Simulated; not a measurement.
# CH6BNSi: single points with varied inputs, part 2 of 2

Gaussian basis; the settings change from run to run. The steps go on from the part before.

## 7. wB97M-V/6-31G

This run has high accuracy.

in.yaml reads:

```yaml
crystal:
  periodic: [false, false, false]
  atoms:
    - {symbol: B, position_ang: [-1.356037, 0.256417, -1.050352]}
    - {symbol: N, position_ang: [-0.250217, 0.123804, -0.224594]}
    - {symbol: C, position_ang: [0.336022, -1.002359, 0.544631]}
    - {symbol: Si, position_ang: [1.153241, 0.641875, 0.611100]}
    - {symbol: H, position_ang: [-1.579860, 1.325836, -1.543590]}
    - {symbol: H, position_ang: [-2.062007, -0.692360, -1.254059]}
    - {symbol: H, position_ang: [0.754002, -1.805926, -0.058082]}
    - {symbol: H, position_ang: [-0.267090, -1.356657, 1.377946]}
    - {symbol: H, position_ang: [0.982808, 1.534909, 1.777003]}
    - {symbol: H, position_ang: [2.372139, 0.923361, -0.176901]}
basis:
  gaussian: {orbitals: 6-31G}
hamiltonian: {xc: {name: wB97M-V}}
accuracy: high
output: {forces: true}
```

Command:

```bash
> dft run in.yaml --threads 2 --pin off --events-out ev --progress --plain --max-ram 4352MiB
```

Standard output (excerpt; [...] marks lines left out):

```text
Functional definition: wB97M-V
  name "wB97M-V"
  cite "Mardirossian & Head-Gordon, J. Chem. Phys. 144, 214110 (2016) doi:10.1063/1.4952647"
  cite "Becke, J. Chem. Phys. 107, 8554 (1997) doi:10.1063/1.475007"
  cite "Vydrov & Van Voorhis, J. Chem. Phys. 133, 244103 (2010) doi:10.1063/1.3521275"
  # Of w^i u^j: cxij and so on, Table III.
[...]
  gx(w, u) = 1 - cx + cx01*u + cx10*w
  gss(w, u) = css00 + css04*u^4 + css10*w + css20*w^2 + css43*w^4*u^3
  gos(w, u) = cos00 + cos10*w + (cos20 + cos21*u)*w^2 + (cos60 + cos61*u)*w^6
[...]
      + integral(e_c_pw_mod_opposite_spin*gos(b97_w_opposite, b97_u_opposite)) + vv10(b, c)
1403 factors; integrals over basis functions are off by at most 3.9e-9 eV
365 factors; integrals over basis functions are off by at most 1.4e-9 eV
[...]
Atom 0 at    -1.356037     0.256417    -1.050352 Å, force    -0.141250     0.161555    -0.150906 eV/Å
Atom 1 at    -0.250217     0.123804    -0.224594 Å, force    -1.750599    -0.445375    -1.103504 eV/Å
Atom 2 at     0.336022    -1.002359     0.544631 Å, force    -0.317512    -1.287303     0.176503 eV/Å
Atom 3 at     1.153241     0.641875     0.611100 Å, force     2.017296     1.508669     0.961411 eV/Å
Atom 4 at    -1.579860     1.325836    -1.543590 Å, force    -0.024893    -0.055765    -0.000469 eV/Å
Atom 5 at    -2.062007    -0.692360    -1.254059 Å, force     0.027142     0.040436     0.006180 eV/Å
Atom 6 at     0.754002    -1.805926    -0.058082 Å, force     0.029372    -0.007233     0.030007 eV/Å
Atom 7 at    -0.267090    -1.356657     1.377946 Å, force     0.035533    -0.009816     0.021574 eV/Å
Atom 8 at     0.982808     1.534909     1.777003 Å, force    -0.024686     0.085760     0.152165 eV/Å
Atom 9 at     2.372139     0.923361    -0.176901 Å, force     0.149597     0.009072    -0.092960 eV/Å
Dipole moment:     0.420576    -0.040800     0.311742 e Å
```

Run time: 23 s. Hardware: 2 threads of AMD EPYC 7B13, shared host; peak memory 0.45 GiB.

Largest force 2.696 eV/Å, dipole 2.52 D.

## 8. revPBE0/STO-3G

Options: a grid of angular degree 11, D4 dispersion, high accuracy.

Edit in.yaml of step 7 so:

```diff
@@ -14,4 +14,4 @@
 basis:
-  gaussian: {orbitals: 6-31G}
-hamiltonian: {xc: {name: wB97M-V}}
+  gaussian: {orbitals: STO-3G, final_grid: {core_spheres: 5, valence_spheres: 4, degree: 11}}
+hamiltonian: {xc: {name: revPBE0}, dispersion: d4}
 accuracy: high
```

Launched as before.

Standard output (excerpt; [...] marks lines left out):

```text
Functional definition: revPBE0
  name "revPBE0"
  cite "Zhang & Yang, Phys. Rev. Lett. 80, 890 (1998) doi:10.1103/PhysRevLett.80.890"
  cite "Adamo & Barone, J. Chem. Phys. 110, 6158 (1999) doi:10.1063/1.478522"
  cite "Perdew, Burke & Ernzerhof, Phys. Rev. Lett. 77, 3865 (1996) doi:10.1103/PhysRevLett.77.3865"
[...]
625 factors; integrals over basis functions are off by at most 2.3e-8 eV
[...]
mean field -11044.23055818 eV, -405.8679869649 hartree, gradient 2.8e-8 eV, S^2 0.000000; 0 other end points of the search recorded, 0 dependent functions left out
[...]
reference -11044.23055864 eV, -405.8679869818 hartree; 19, 19 occupied and 11, 11 virtual orbitals, 625 factors
Total energy: -11044.68066956 eV, -405.8845282528 hartree
Atom 0 at    -1.356037     0.256417    -1.050352 Å, force    -0.153870     0.105845    -0.141517 eV/Å
Atom 1 at    -0.250217     0.123804    -0.224594 Å, force    -1.746710     0.182912    -1.297295 eV/Å
Atom 2 at     0.336022    -1.002359     0.544631 Å, force     0.610828     0.090751     0.406428 eV/Å
Atom 3 at     1.153241     0.641875     0.611100 Å, force     1.423056     0.829224     0.751571 eV/Å
Atom 4 at    -1.579860     1.325836    -1.543590 Å, force     0.113403    -0.679101     0.292474 eV/Å
Atom 5 at    -2.062007    -0.692360    -1.254059 Å, force     0.446580     0.649327     0.112626 eV/Å
Atom 6 at     0.754002    -1.805926    -0.058082 Å, force     0.148295    -0.303152    -0.201290 eV/Å
Atom 7 at    -0.267090    -1.356657     1.377946 Å, force    -0.207086    -0.147188     0.300143 eV/Å
Atom 8 at     0.982808     1.534909     1.777003 Å, force     0.042836    -0.522743    -0.618179 eV/Å
Atom 9 at     2.372139     0.923361    -0.176901 Å, force    -0.677332    -0.205876     0.395038 eV/Å
Dipole moment:     0.549233     0.047716     0.375292 e Å
```

Run time: 0.7 s. Hardware: 2 threads of AMD EPYC 7B13, shared host.

Largest force 2.183 eV/Å, dipole 3.20 D.

## 9. B2GP-PLYP/def2-mTZVP

Set apart from the defaults: charge +1, multiplicity 2, atoms shaken by 0.15 Å.

in.yaml reads:

```yaml
crystal:
  periodic: [false, false, false]
  atoms:
    - {symbol: B, position_ang: [-1.302834, 0.053976, -1.307864]}
    - {symbol: N, position_ang: [-0.093735, 0.221417, -0.322103]}
    - {symbol: C, position_ang: [0.427008, -1.175253, 0.244252]}
    - {symbol: Si, position_ang: [1.281412, 0.700031, 0.640324]}
    - {symbol: H, position_ang: [-1.446676, 1.523008, -1.554892]}
    - {symbol: H, position_ang: [-1.751576, -0.673080, -1.372156]}
    - {symbol: H, position_ang: [0.622317, -1.916015, -0.013666]}
    - {symbol: H, position_ang: [0.057639, -1.251069, 1.319171]}
    - {symbol: H, position_ang: [0.909871, 1.704248, 1.757543]}
    - {symbol: H, position_ang: [2.483186, 1.017598, -0.259451]}
basis:
  gaussian: {orbitals: def2-mTZVP}
total_charge: 1
magnetization: {spin_polarized: true, initial_magnetization: 1}
hamiltonian: {xc: {name: B2GP-PLYP}}
output: {forces: true}
```

Launched as before.

Standard output (excerpt; [...] marks lines left out):

```text
Functional definition: B2GP-PLYP
  name "B2GP-PLYP"
  cite "Karton, Tarnopolsky, Lamère, Schatz & Martin, J. Phys. Chem. A 112, 12868 (2008) doi:10.1021/jp801805p"
  cite "Becke, Phys. Rev. A 38, 3098 (1988) doi:10.1103/PhysRevA.38.3098"
  cite "Lee, Yang & Parr, Phys. Rev. B 37, 785 (1988) doi:10.1103/PhysRevB.37.785"
[...]
907 factors; integrals over basis functions are off by at most 1.0e-3 eV
[...]
mean field -11147.86133045 eV, -409.6763476021 hartree, gradient 8.5e-6 eV, S^2 0.760970; 2 other end points of the search recorded, 0 dependent functions left out
8 core orbitals not correlated: weight in the atoms' cores, before any rotation towards them, 1.000 or more for the frozen orbitals, at most 0.000 for the correlated occupied ones
reference -11147.86146437 eV, -409.6763525238 hartree; 11, 10 occupied and 78, 79 virtual orbitals, 907 factors
[...]
Atom 0 at    -1.302834     0.053976    -1.307864 Å, force    12.716909    22.676365     3.425285 eV/Å
Atom 1 at    -0.093735     0.221417    -0.322103 Å, force    -0.273207    -5.066275    -1.218880 eV/Å
Atom 2 at     0.427008    -1.175253     0.244252 Å, force    -7.271620    24.477290    11.451744 eV/Å
Atom 3 at     1.281412     0.700031     0.640324 Å, force    -0.347116     1.449213    -1.862511 eV/Å
Atom 4 at    -1.446676     1.523008    -1.554892 Å, force    -0.388074    -3.810944     0.114085 eV/Å
Atom 5 at    -1.751576    -0.673080    -1.372156 Å, force   -10.355271   -17.304040    -2.143010 eV/Å
Atom 6 at     0.622317    -1.916015    -0.013666 Å, force     5.476263   -20.547084    -9.404943 eV/Å
Atom 7 at     0.057639    -1.251069     1.319171 Å, force     0.665457    -0.070455    -0.962435 eV/Å
Atom 8 at     0.909871     1.704248     1.757543 Å, force     0.452990    -1.445494    -0.456287 eV/Å
Atom 9 at     2.483186     1.017598    -0.259451 Å, force    -0.676330    -0.358576     1.056953 eV/Å
Dipole moment:     0.275570    -0.198191     0.308976 e Å
```

Wall time 11 s (2 threads of AMD EPYC 7B13, shared host); peak memory 0.32 GiB.

Largest force 27.985 eV/Å, ⟨S²⟩ 0.761.

## 10. wPBEh/def2-SVPD

Set apart from the defaults: high accuracy.

in.yaml reads:

```yaml
crystal:
  periodic: [false, false, false]
  atoms:
    - {symbol: B, position_ang: [-1.356037, 0.256417, -1.050352]}
    - {symbol: N, position_ang: [-0.250217, 0.123804, -0.224594]}
    - {symbol: C, position_ang: [0.336022, -1.002359, 0.544631]}
    - {symbol: Si, position_ang: [1.153241, 0.641875, 0.611100]}
    - {symbol: H, position_ang: [-1.579860, 1.325836, -1.543590]}
    - {symbol: H, position_ang: [-2.062007, -0.692360, -1.254059]}
    - {symbol: H, position_ang: [0.754002, -1.805926, -0.058082]}
    - {symbol: H, position_ang: [-0.267090, -1.356657, 1.377946]}
    - {symbol: H, position_ang: [0.982808, 1.534909, 1.777003]}
    - {symbol: H, position_ang: [2.372139, 0.923361, -0.176901]}
basis:
  gaussian: {orbitals: def2-SVPD}
hamiltonian: {xc: {name: wPBEh}}
accuracy: high
```

Launched as before.

Standard output (excerpt; [...] marks lines left out):

```text
Functional definition: wPBEh
  name "wPBEh"
  cite "Heyd, Scuseria & Ernzerhof, J. Chem. Phys. 118, 8207 (2003) doi:10.1063/1.1564060"
  cite "Krukau, Vydrov, Izmaylov & Scuseria, J. Chem. Phys. 125, 224106 (2006) doi:10.1063/1.2404663"
  cite "Heyd & Scuseria, J. Chem. Phys. 120, 7274 (2004) doi:10.1063/1.1668634"
  cite "Ernzerhof & Perdew, J. Chem. Phys. 109, 3313 (1998) doi:10.1063/1.476928"
  cite "Perdew, Burke & Ernzerhof, Phys. Rev. Lett. 77, 3865 (1996) doi:10.1103/PhysRevLett.77.3865"
  parent pbe
[...]
2711 factors; integrals over basis functions are off by at most 3.3e-9 eV
155 factors; integrals over basis functions are off by at most 8.1e-10 eV
[...]
mean field -11166.76554348 eV, -410.3710646173 hartree, gradient 8.7e-8 eV, S^2 0.000000; 0 other end points of the search recorded, 0 dependent functions left out
reference -11166.76554850 eV, -410.3710648020 hartree; 19, 19 occupied and 113, 113 virtual orbitals, 2711 factors
Total energy: -11166.76554850 eV, -410.3710648020 hartree
```

Wall time 7 s (2 threads of AMD EPYC 7B13, shared host); peak memory 0.59 GiB.

## 11. All runs side by side

```csv
level,charge,multiplicity,geometry,functions,energy (eV),time
SPW92/6-31G*,-1,2,shaken,76,-11113.510,4.7 s
r2SCAN0/6-31++G**,1,2,relaxed,116,-11164.918,14 s
B97/def2-mTZVP,0,1,relaxed,97,-11177.147,3.5 s
wB97/aug-cc-pVTZ,0,1,relaxed,326,-11178.797,15 s
RPA/pcseg-2,1,2,shaken,208,-11151.429,2 min
wB97M-V/6-31G,0,1,relaxed,52,-11173.265,23 s
revPBE0/STO-3G,0,1,relaxed,30,-11044.681,0.7 s
B2GP-PLYP/def2-mTZVP,1,2,shaken,97,-11153.048,11 s
wPBEh/def2-SVPD,0,1,relaxed,132,-11166.766,7 s
```

## 12. What came out

This closing draws on all 2 parts.

```
                                         quantity                  value
                                             runs                      9
                                         quickest  revPBE0/STO-3G, 0.7 s
                                          slowest     RPA/pcseg-2, 2 min
spread of total energies, same state and geometry               134.1 eV
                  dipole, same state and geometry         2.18 to 3.20 D
```

Run time spans a factor of 171, from revPBE0/STO-3G to RPA/pcseg-2. The jobs differ in tasks and options as well as level. The totals spread over 134 eV; they can't be compared across methods or bases. At the PBE0-D4/def2-TZVP geometry and in the same state, runs without warnings or point charges leave forces up to 2.70 eV/Å (wB97M-V/6-31G). At that geometry and state the dipole changes by 47 % between the lowest and highest value.
